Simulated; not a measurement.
# C2H4BClO: one molecule under many settings

How do the results and run time of C2H4BClO respond when the settings are drawn wide?

Program: an electronic-structure code, Gaussian basis. Level of theory: the settings change from run to run. These are calculated values, not measurements.

**1. The relaxed structure**

The geometry comes from an earlier relaxation with PBE0-D4 in a triple-zeta def2 set; it is a stationary point, not always the lowest conformer.

SMILES `ClB1CCO1`, 9 atoms, charge 0, spin multiplicity 1.

Atoms are counted from 1 here; the program's logs count them from 0.

Bond lengths: Cl1–B2 1.742 Å, B2–C3 1.572 Å, B2–O5 1.359 Å, C3–C4 1.533 Å, C3–H6 1.089 Å, C3–H7 1.089 Å, C4–O5 1.463 Å, C4–H8 1.091 Å, C4–H9 1.091 Å. Angles: Cl1–B2–C3 137.8°, Cl1–B2–O5 125.5°, C3–B2–O5 96.7°, B2–C3–C4 79.6°, B2–C3–H6 117.2°, B2–C3–H7 117.2°, C4–C3–H6 115.5°, C4–C3–H7 115.5°, H6–C3–H7 109.5°, C3–C4–O5 94.2°, C3–C4–H8 115.9°, C3–C4–H9 115.9°, O5–C4–H8 109.6°, O5–C4–H9 109.6°, H8–C4–H9 110.3°, B2–O5–C4 89.5°.

**2. PBEsol/pcseg-2**

This run has charge -1, multiplicity 2.

Input file in.yaml:

```yaml
crystal:
  periodic: [false, false, false]
  atoms:
    - {symbol: Cl, position_ang: [-1.627888, 2.139278, 0.909619]}
    - {symbol: B, position_ang: [-0.734123, 0.794070, 0.257241]}
    - {symbol: C, position_ang: [0.659057, 0.101012, 0.483938]}
    - {symbol: C, position_ang: [0.091178, -0.777419, -0.637022]}
    - {symbol: O, position_ang: [-1.163489, -0.031808, -0.733578]}
    - {symbol: H, position_ang: [1.547981, 0.674767, 0.224367]}
    - {symbol: H, position_ang: [0.815455, -0.400651, 1.438208]}
    - {symbol: H, position_ang: [0.618543, -0.731867, -1.590500]}
    - {symbol: H, position_ang: [-0.118314, -1.813682, -0.369472]}
basis:
  gaussian: {orbitals: pcseg-2}
total_charge: -1
magnetization: {spin_polarized: true, initial_magnetization: 1}
hamiltonian: {xc: {name: PBEsol}}
output: {forces: true}
```

Run with:

```
$ dft run in.yaml --threads 2 --pin off --events-out ev --progress --plain --max-ram 4352MiB
```

The program printed (excerpt; [...] marks lines left out):

```text
Functional definition: PBEsol
  name "PBEsol"
  cite "Perdew et al., Phys. Rev. Lett. 100, 136406 (2008) doi:10.1103/PhysRevLett.100.136406"
  cite "Perdew, Burke & Ernzerhof, Phys. Rev. Lett. 77, 3865 (1996) doi:10.1103/PhysRevLett.77.3865"
  parent pbesol
[...]
1130 factors; their error is unknown
[...]
mean field -17338.76472391 eV, -637.1878509667 hartree, gradient 1.7e-5 eV, S^2 0.751149; 7 other end points of the search recorded, 0 dependent functions left out
[...]
reference -17338.76477199 eV, -637.1878527336 hartree; 24, 23 occupied and 186, 187 virtual orbitals, 1130 factors
Total energy: -17338.76477199 eV, -637.1878527336 hartree
Atom 0 at    -1.627888     2.139278     0.909619 Å, force    -0.460765     0.925081     0.145107 eV/Å
Atom 1 at    -0.734123     0.794070     0.257241 Å, force     0.356686    -1.073348     1.460160 eV/Å
Atom 2 at     0.659057     0.101012     0.483938 Å, force    -0.496492    -0.033725     0.167271 eV/Å
Atom 3 at     0.091178    -0.777419    -0.637022 Å, force    -0.135655     0.404957     0.459386 eV/Å
Atom 4 at    -1.163489    -0.031808    -0.733578 Å, force    -0.673928    -0.057086    -1.703719 eV/Å
Atom 5 at     1.547981     0.674767     0.224367 Å, force     1.124841     0.376034    -0.487895 eV/Å
Atom 6 at     0.815455    -0.400651     1.438208 Å, force     0.065839     0.034724     0.134934 eV/Å
Atom 7 at     0.618543    -0.731867    -1.590500 Å, force     0.318620     0.015936    -0.422948 eV/Å
Atom 8 at    -0.118314    -1.813682    -0.369472 Å, force    -0.099145    -0.592572     0.247704 eV/Å
Dipole moment:    -0.575874     0.628088     0.236241 e Å
```

Wall time 20 s (2 threads of Arm Neoverse V1, shared host); peak memory 0.58 GiB.

Largest force 1.847 eV/Å, ⟨S²⟩ 0.751.

**3. r2SCAN/def2-mTZVPP**

Set apart from the defaults: atoms shaken by 0.03 Å, density fitting with def2-universal-jkfit, D3(BJ) with three-body dispersion.

Input file in.yaml:

```yaml
crystal:
  periodic: [false, false, false]
  atoms:
    - {symbol: Cl, position_ang: [-1.662282, 2.203258, 0.910247]}
    - {symbol: B, position_ang: [-0.718173, 0.760673, 0.289282]}
    - {symbol: C, position_ang: [0.640178, 0.056651, 0.503455]}
    - {symbol: C, position_ang: [0.085449, -0.785335, -0.664143]}
    - {symbol: O, position_ang: [-1.168954, -0.003890, -0.687812]}
    - {symbol: H, position_ang: [1.546497, 0.701564, 0.240971]}
    - {symbol: H, position_ang: [0.833141, -0.359009, 1.403473]}
    - {symbol: H, position_ang: [0.585261, -0.668570, -1.547615]}
    - {symbol: H, position_ang: [-0.085334, -1.810053, -0.340353]}
basis:
  gaussian: {orbitals: def2-mTZVPP, fitting: {mean_field: def2-universal-jkfit}}
hamiltonian: {xc: {name: r2SCAN}, dispersion: d3bjatm}
output: {forces: true}
```

Same command.

The program printed (excerpt; [...] marks lines left out):

```text
Functional definition: r2SCAN
  name "r2SCAN"
  cite "Furness, Kaplan, Ning, Perdew & Sun, J. Phys. Chem. Lett. 11, 8208 (2020) doi:10.1021/acs.jpclett.0c02405"
  cite "Furness, Kaplan, Ning, Perdew & Sun, J. Phys. Chem. Lett. 11, 9248 (2020) doi:10.1021/acs.jpclett.0c03077"
  parent r2scan
[...]
502 factors; integrals over basis functions are off by at most 8.8e-1 eV
[...]
mean field -17384.90217082 eV, -638.8833708677 hartree, gradient 1.3e-5 eV, S^2 0.000000; 0 other end points of the search recorded, 0 dependent functions left out
[...]
reference -17384.90218104 eV, -638.8833712431 hartree; 23, 23 occupied and 105, 105 virtual orbitals, 502 factors
Total energy: -17384.95075232 eV, -638.8851562048 hartree
Atom 0 at    -1.662282     2.203258     0.910247 Å, force     0.749198    -1.014818    -0.303131 eV/Å
Atom 1 at    -0.718173     0.760673     0.289282 Å, force    -0.653528     2.093777     1.318922 eV/Å
Atom 2 at     0.640178     0.056651     0.503455 Å, force     1.421531     2.794742    -2.909529 eV/Å
Atom 3 at     0.085449    -0.785335    -0.664143 Å, force    -0.910960    -0.054815     3.372289 eV/Å
Atom 4 at    -1.168954    -0.003890    -0.687812 Å, force    -1.016957    -1.139114    -1.647129 eV/Å
Atom 5 at     1.546497     0.701564     0.240971 Å, force    -1.101244    -0.776436     0.214197 eV/Å
Atom 6 at     0.833141    -0.359009     1.403473 Å, force     0.563722    -1.801528     2.880358 eV/Å
Atom 7 at     0.585261    -0.668570    -1.547615 Å, force     1.218636     0.069970    -2.450671 eV/Å
Atom 8 at    -0.085334    -1.810053    -0.340353 Å, force    -0.270397    -0.171779    -0.475306 eV/Å
Dipole moment:     0.525221    -0.417010    -0.047782 e Å
```

It took 3.5 s on 2 threads of Arm Neoverse V1, shared host.

Largest force 4.277 eV/Å, dipole 3.23 D.

**4. RPA/aug-pcseg-2**

Set apart from the defaults: the search for lower states set to off.

Input file in.yaml:

```yaml
crystal:
  periodic: [false, false, false]
  atoms:
    - {symbol: Cl, position_ang: [-1.627888, 2.139278, 0.909619]}
    - {symbol: B, position_ang: [-0.734123, 0.794070, 0.257241]}
    - {symbol: C, position_ang: [0.659057, 0.101012, 0.483938]}
    - {symbol: C, position_ang: [0.091178, -0.777419, -0.637022]}
    - {symbol: O, position_ang: [-1.163489, -0.031808, -0.733578]}
    - {symbol: H, position_ang: [1.547981, 0.674767, 0.224367]}
    - {symbol: H, position_ang: [0.815455, -0.400651, 1.438208]}
    - {symbol: H, position_ang: [0.618543, -0.731867, -1.590500]}
    - {symbol: H, position_ang: [-0.118314, -1.813682, -0.369472]}
basis:
  gaussian: {orbitals: aug-pcseg-2}
hamiltonian: {xc: {name: HF}}
correlation: {method: rpa}
scf: {lower_state_search: off}
```

The command is unchanged.

The program printed (excerpt; [...] marks lines left out):

```text
Functional definition: HF
  name "HF"
  cite "Fock, Z. Phys. 61, 126 (1930) doi:10.1007/BF01340294"
  parent pbe
[...]
2032 factors; integrals over basis functions are off by at most 1.1e-3 eV
[...]
mean field -17340.57354159 eV, -637.2543237906 hartree, gradient 1.1e-6 eV, S^2 0.000000; 0 other end points of the search recorded, 0 dependent functions left out
9 core orbitals not correlated: weight in the atoms' cores, before any rotation towards them, 1.000 or more for the frozen orbitals, at most 0.000 for the correlated occupied ones
reference -17340.57354159 eV, -637.2543237906 hartree; 14, 14 occupied and 303, 303 virtual orbitals, 2032 factors
Total energy: -17367.59419438 eV, -638.2473144655 hartree
Checks for a lower state left out: stability, starts, cluster_reference, orbital_swaps, neighbouring_geometries, increment
```

Wall time 15 s (2 threads of Arm Neoverse V1, shared host); peak memory 1.4 GiB.

**5. PBE-QIDH/ANO-RCC-VTZP**

Set apart from the defaults: multiplicity 3, atoms shaken by 0.08 Å, high accuracy.

Input file in.yaml:

```yaml
crystal:
  periodic: [false, false, false]
  atoms:
    - {symbol: Cl, position_ang: [-1.593170, 2.231170, 0.964430]}
    - {symbol: B, position_ang: [-0.677440, 0.915694, 0.385068]}
    - {symbol: C, position_ang: [0.676882, -0.011006, 0.566543]}
    - {symbol: C, position_ang: [0.196339, -0.681061, -0.527920]}
    - {symbol: O, position_ang: [-1.268332, -0.066304, -0.700702]}
    - {symbol: H, position_ang: [1.497286, 0.733210, 0.252972]}
    - {symbol: H, position_ang: [0.908769, -0.307356, 1.451439]}
    - {symbol: H, position_ang: [0.676006, -0.770841, -1.460064]}
    - {symbol: H, position_ang: [-0.093197, -1.936454, -0.487358]}
basis:
  gaussian: {orbitals: ANO-RCC-VTZP}
magnetization: {spin_polarized: true, initial_magnetization: 2}
hamiltonian: {xc: {name: PBE-QIDH}}
accuracy: high
output: {forces: true}
```

Same command.

The program printed (excerpt; [...] marks lines left out):

```text
Functional definition: PBE-QIDH
  name "PBE-QIDH"
  cite "Brémond, Sancho-García, Pérez-Jiménez & Adamo, J. Chem. Phys. 141, 031101 (2014) doi:10.1063/1.4890314"
  cite "Perdew, Burke & Ernzerhof, Phys. Rev. Lett. 77, 3865 (1996) doi:10.1103/PhysRevLett.77.3865"
[...]
4005 factors; integrals over basis functions are off by at most 3.6e-9 eV
[...]
mean field -17401.53067055 eV, -639.4944569618 hartree, gradient 5.1e-8 eV, S^2 2.019720; 3 other end points of the search recorded, 0 dependent functions left out
9 core orbitals not correlated: weight in the atoms' cores, before any rotation towards them, 1.000 or more for the frozen orbitals, at most 0.000 for the correlated occupied ones
reference -17401.53067262 eV, -639.4944570375 hartree; 15, 13 occupied and 186, 188 virtual orbitals, 4005 factors
second order -25.12566564 eV of doubles, -0.00000000 eV of singles
[...]
Total energy: -17409.90589450 eV, -639.8022407648 hartree
Relativity: scalar
Atom 0 at    -1.593170     2.231170     0.964430 Å, force    -0.506033     0.552644     0.481004 eV/Å
Atom 1 at    -0.677440     0.915694     0.385068 Å, force     1.401439    -0.457949    -0.062217 eV/Å
Atom 2 at     0.676882    -0.011006     0.566543 Å, force     0.710345     7.571183    -2.829798 eV/Å
Atom 3 at     0.196339    -0.681061    -0.527920 Å, force    -4.351738    -6.099985    -2.073352 eV/Å
Atom 4 at    -1.268332    -0.066304    -0.700702 Å, force     1.777159    -1.748738    -0.471751 eV/Å
Atom 5 at     1.497286     0.733210     0.252972 Å, force    -0.741614    -1.342299     0.507086 eV/Å
Atom 6 at     0.908769    -0.307356     1.451439 Å, force     1.023977    -2.981543     5.264601 eV/Å
Atom 7 at     0.676006    -0.770841    -1.460064 Å, force     0.366422     1.035054    -1.374655 eV/Å
Atom 8 at    -0.093197    -1.936454    -0.487358 Å, force     0.320042     3.471634     0.559082 eV/Å
Dipole moment:     0.444309    -0.690531    -0.328004 e Å
```

Run time: 7.5 min. Hardware: 2 threads of Arm Neoverse V1, shared host; peak memory 1.9 GiB.

Largest force 8.114 eV/Å, dipole 4.25 D, ⟨S²⟩ 2.020.

**6. r2SCAN/cc-pVDZ**

This run has charge -1, multiplicity 2, restricted open-shell orbitals.

Input file in.yaml:

```yaml
crystal:
  periodic: [false, false, false]
  atoms:
    - {symbol: Cl, position_ang: [-1.627888, 2.139278, 0.909619]}
    - {symbol: B, position_ang: [-0.734123, 0.794070, 0.257241]}
    - {symbol: C, position_ang: [0.659057, 0.101012, 0.483938]}
    - {symbol: C, position_ang: [0.091178, -0.777419, -0.637022]}
    - {symbol: O, position_ang: [-1.163489, -0.031808, -0.733578]}
    - {symbol: H, position_ang: [1.547981, 0.674767, 0.224367]}
    - {symbol: H, position_ang: [0.815455, -0.400651, 1.438208]}
    - {symbol: H, position_ang: [0.618543, -0.731867, -1.590500]}
    - {symbol: H, position_ang: [-0.118314, -1.813682, -0.369472]}
basis:
  gaussian: {orbitals: cc-pVDZ}
total_charge: -1
magnetization: {spin_polarized: false, initial_magnetization: 1}
hamiltonian: {xc: {name: r2SCAN}}
output: {forces: true}
```

The command is unchanged.

The program printed (excerpt; [...] marks lines left out):

```text
Functional definition: r2SCAN
  name "r2SCAN"
  cite "Furness, Kaplan, Ning, Perdew & Sun, J. Phys. Chem. Lett. 11, 8208 (2020) doi:10.1021/acs.jpclett.0c02405"
  cite "Furness, Kaplan, Ning, Perdew & Sun, J. Phys. Chem. Lett. 11, 9248 (2020) doi:10.1021/acs.jpclett.0c03077"
  parent r2scan
[...]
1145 factors; their error is unknown
[...]
mean field -17381.50744451 eV, -638.7586169768 hartree, gradient 3.7e-5 eV, S^2 0.750000; 5 other end points of the search recorded, 0 dependent functions left out
[...]
reference -17381.50745491 eV, -638.7586173589 hartree; 24, 23 occupied and 70, 71 virtual orbitals, 1145 factors
Total energy: -17381.50745491 eV, -638.7586173589 hartree
Atom 0 at    -1.627888     2.139278     0.909619 Å, force    -1.349589     1.979247     0.938801 eV/Å
Atom 1 at    -0.734123     0.794070     0.257241 Å, force     2.237259     0.863157     2.115654 eV/Å
Atom 2 at     0.659057     0.101012     0.483938 Å, force    -0.346419     0.338142     0.090620 eV/Å
Atom 3 at     0.091178    -0.777419    -0.637022 Å, force    -0.954333     1.197365     0.484949 eV/Å
Atom 4 at    -1.163489    -0.031808    -0.733578 Å, force    -1.642567    -3.196204    -3.823299 eV/Å
Atom 5 at     1.547981     0.674767     0.224367 Å, force     1.112102     0.132109    -0.147994 eV/Å
Atom 6 at     0.815455    -0.400651     1.438208 Å, force     0.586354    -0.639604     0.723064 eV/Å
Atom 7 at     0.618543    -0.731867    -1.590500 Å, force     0.371450    -0.053970    -0.510502 eV/Å
Atom 8 at    -0.118314    -1.813682    -0.369472 Å, force    -0.014256    -0.620242     0.128708 eV/Å
Dipole moment:     0.199003    -0.224581    -0.078917 e Å
```

Wall time 11 s (2 threads of Arm Neoverse V1, shared host).

Largest force 5.247 eV/Å.

(Continued in part 2 of 2.)
